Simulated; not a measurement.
# Mn2Ge (F-43m): equation of state, part 2 of 2

The steps go on from the part before.

### 8 Single point, PBEsol, collinear spin, ferromagnetic start, 14.39 Å³/atom (volume scaled by 1.06)

input.yaml

```yaml
crystal:
  lattice:
    - [0.0, 2.7845208139, 2.7845208139]
    - [2.7845208139, 0.0, 2.7845208139]
    - [2.7845208139, 2.7845208139, 0.0]
  atoms:
    - { symbol: Ge, position: [0.75, 0.75, 0.75] }
    - { symbol: Mn, position: [0.25, 0.25, 0.25], spin: 4.0 }
    - { symbol: Mn, position: [0.0, 0.0, 0.0], spin: 4.0 }
hamiltonian:
  xc: pbesol
  pseudopotentials: { kind: paw }
magnetization:
  spin_polarized: true
kpoints:
  mp_grid: { grid: [8, 8, 8] }
scf:
  occupations: { method: fermi_dirac, width: 0.05 }
output:
  forces: true
  stress: true
  eigenvalues: true
```

Potentials or basis: built-in PAW.

The run is started by

```
$ dft run input.yaml --threads 2 --pin off --max-ram 5632MiB --backend cpu --events-out ev --progress --plain --runs-dir out
```

The log of the run:

```text
Warning: RAYON_NUM_THREADS=2 ignored (pool sized by the plan → 2); use --threads N
Engine: dft, aarch64-unknown-linux-gnu
Pseudopotentials: kind: paw
Pseudopotential: Ge, paw, valence charge 14, recommended cutoff 420 eV (normal), Ge.paw
Pseudopotential: Mn, paw, valence charge 15, recommended cutoff 420 eV (normal), Mn.paw
Functional definition: PBEsol
  exchange = pbesol_x
  correlation = pbesol_c
Crystal: 3 atoms, lattice volume = 43.180 Å³
Basis set: ecut = 420 eV, 869 PW (Γ), exchange–correlation on 54×54×54 points (8 copies of the dense FFT grid, shifted against one another)
Bands: 32, of which v1, the nominal top of the filled ones, is band 22 counted from 1 (21 counted from 0)
Symmetry: 24 space group operations
Space group: F-43m (ITA 216), of the structure as read, at distance tolerance 3.5e-5 Å
Magnetic group: BNS 216.74 (UNI 1576), of the structure as read, at distance tolerance 3.5e-5 Å
k-points: 29 of 512 (time reversal used)
Non-local potential: Ge, projectors of the file, l = 0: 2, l = 1: 2, l = 2: 3, l = 3: 1
Non-local potential: Mn, projectors of the file, l = 0: 3, l = 1: 2, l = 2: 3, l = 3: 1
PAW form: soft (Blöchl's): semilocal exchange-correlation on the pseudo side does not see the compensation charge
PAW frozen core: Ge, regenerated for the run's functional, and the local potential with it (the file was generated under x = pbe(κ = 0.804, μ = 0.2195149727645171), c = pbe(β = 0.06672455060314922))
PAW frozen core: Mn, regenerated for the run's functional, and the local potential with it (the file was generated under x = pbe(κ = 0.804, μ = 0.2195149727645171), c = pbe(β = 0.06672455060314922))
PAW one-centre angular grid: Ge, 590 points (default); XC on 64 Gauss nodes
PAW one-centre angular grid: Mn, 590 points (default); XC on 64 Gauss nodes
Initial density: superposition of atomic densities (chi_scale 0.1, normalization cell)
Starting moments: Σ|m| = 8 μB on 2 of 3 sites
Initial wavefunctions: pseudopotential atomic-orbital guess
Functional: x = pbesol(κ = 0.804, μ = 0.12345679012345678), c = pbesol(β = 0.046)
SCF iter   1: F=—  HF=-11994.130959 eV  |F-HF|=—  |Δ(HF+E_count)|=         —  Δρ=3.07e-1 (↑3.07e-1 ↓2.17e-1)  dr2=3.46e0  dr2_m=2.68e1  M=0.919 μB ∫|m|=1.105 μB  β_m=0.30  ethr=3.10e-3  ⟨swp⟩=5.1  Hψ=6361  notcnv=0  defer=6
Mixer restart at iter 1: flushing history
preconditioner: auto → Kerker (q_TF=auto, 2.737 Å⁻¹)  [metal: Δε(μ)=0.044 eV  Ē_g=15.442 eV  σ=0.050 eV  W_gap=0.22  n_scr=14 (ndim 8)  ℏωp=29.9 eV  f_vac=0.000  D(μ)=3.24/eV (n_scr^D=26)]
spin=Collinear: Kerker preconditioning applied to the charge; magnetization (m = ρ↑ − ρ↓) channel mixes plain (no charge-response kernel on spin).
[... 23 lines left out ...]
Magnetization: -0.0006 μB (21.9997 up, 22.0003 down)
Absolute magnetization: 4.4204 μB (∫|ρ↑−ρ↓|, with the PAW one-centre terms)
Spin contamination: 1.5254 ħ² per cell (⟨S²⟩ above its minimum at these occupations)
Per-site moments (μB) at R_I (Å): [(0.029205612766363964, 0.9947296269091176), (-2.0364377433742535, 0.9947296269091176), (1.932224798578144, 0.9947296269091176)]
Free energy (F): -11990.797569 eV
Harris-Foulkes:  -11990.797569 eV  (|F-HF|=2.39e-8)
Internal energy: -11990.788636 eV  (E = F + TS)
E sigma→0 (E₀):  -11990.793103 eV
Entropy (-TS):   -0.008933 eV (-2.978 meV/atom)
Fermi energy:    14.291558 eV
--- Per-component energies (eV) ---
  E_band       = -549.814281
  E_kinetic    = 726.347818
  E_local      = -6041.615862  (includes V_loc(G=0)·N_el)
  E_nonlocal   = 905.109587
  E_hartree    = 2563.198725
  E_xc         = -303.022514
  E_vxc        = -358.045884  (∫ρ·V_xc dr)
  E_paw        = -4519.234205  (= ΣΔE_a)
  E_vpaw       = -908.009795  (= ΣTr[D̂ρ^β])
  E_aug_tail   = 0.000214  (compensation charges beyond the density's cutoff)
  E_ewald      = -5322.829636
  E_core_change = 1.257237  (= ΣΔE_core)
  E_smearing   = -0.008933  (= −TS)
  E_closure    = -0.000000  (closes the sum)
  Σ components = -11990.797569   (vs F -11990.797569, Δ=0.00e0)
--- Forces (eV/Å), atoms counted from 1 ---
  atom   1  Ge     0.00000000    -0.00000000    -0.00000000
  atom   2  Mn    -0.00000000     0.00000000    -0.00000000
  atom   3  Mn    -0.00000000     0.00000000     0.00000000
  max |Σ_I F_I| component: 1.67e-16 eV/Å
--- Stress (GPa, compression-positive) ---
       -5.500927       0.000000       0.000000
        0.000000      -5.500927      -0.000000
       -0.000000      -0.000000      -5.500927
  P = ⅓ Tr σ = -5.5009 GPa (-55.009 kbar)
--- Band table (eV; the first three rows and the last of 58) ---
  k-point 0 ↑: bands = ["-65.4377", "-63.3574", "-34.3408", "-34.3408", "-34.3408", "-32.2656", "-32.2656", "-32.2656", "-9.5525", "-9.5525", "-9.5525", "-9.5386", "-9.5386", "3.4142", "11.2470", "11.2470", "11.2470", "11.8857", "11.8857", "13.9480", "13.9480", "13.9480", "15.5739", "15.5739", "18.7120", "18.7120", "18.7120", "19.0094", "22.7943", "22.7943", "22.7943", "24.9428"]
  k-point 1 ↑: bands = ["-65.4374", "-63.3577", "-34.3414", "-34.3414", "-34.3410", "-32.2662", "-32.2650", "-32.2650", "-9.5527", "-9.5521", "-9.5521", "-9.5379", "-9.5379", "3.6179", "11.0692", "11.1621", "11.1621", "12.0137", "12.0137", "13.5830", "13.9119", "13.9119", "15.5543", "15.5543", "17.5496", "18.7318", "18.7318", "20.0574", "22.3345", "22.6650", "22.6650", "24.9627"]
  k-point 2 ↑: bands = ["-65.4367", "-63.3584", "-34.3430", "-34.3430", "-34.3417", "-32.2678", "-32.2636", "-32.2636", "-9.5534", "-9.5511", "-9.5511", "-9.5364", "-9.5364", "4.1905", "10.4517", "11.0398", "11.0398", "12.2086", "12.2086", "12.8750", "13.8825", "13.8825", "15.5087", "15.5087", "16.6316", "18.7521", "18.7521", "19.6981", "21.9844", "21.9844", "23.3364", "25.3629"]
  k-point 28 ↓: bands = ["-65.6178", "-63.3447", "-34.5072", "-34.5063", "-34.4906", "-32.2828", "-32.2662", "-32.2644", "-9.5419", "-9.5414", "-9.5384", "-9.5334", "-9.5311", "5.9920", "10.2953", "10.5273", "11.0914", "12.3762", "12.4912", "12.8187", "12.8813", "13.4792", "14.6297", "14.6451", "15.4003", "15.5152", "16.1945", "21.9446", "22.1977", "23.3987", "24.2804", "28.6296"]
```

It took 12 s on 2 threads of Arm Neoverse V1, shared host; peak memory 0.39 GiB.

What came out:

* Free energy: -11990.7976 eV
* Pressure: -5.5 GPa
* Band gap on the k mesh: none (metal or under the smearing width)
* Net moment: 0.00 μB per cell
* Absolute moment: 4.42 μB per cell
* Site moments: Ge +0.03; Mn -2.04, +1.93 μB

Caveat: the PAW data sets come from PBE, with cores solved anew for the run's functional, which leaves a small shift of forces and pressure; the starting moments weren't kept.

### 9 Equation of state, PBEsol, collinear spin, ferromagnetic start

Potentials or basis: built-in PAW.

This step only gathers the single runs of the series.

What came out:

```yaml
Equilibrium_volume: 13.58 Å³/atom
Bulk_modulus: 114 GPa
Pressure_derivative_of_the_bulk_modulus: 6.6
```

Energy against volume, from the lowest point:
| volume (Å³/atom) | energy (meV/atom) |
| --- | --- |
| 12.764 | 20.27 |
| 13.035 | 8.53 |
| 13.307 | 2.03 |
| 13.579 | 0.00 |
| 13.850 | 1.88 |
| 14.122 | 7.07 |
| 14.393 | 15.08 |
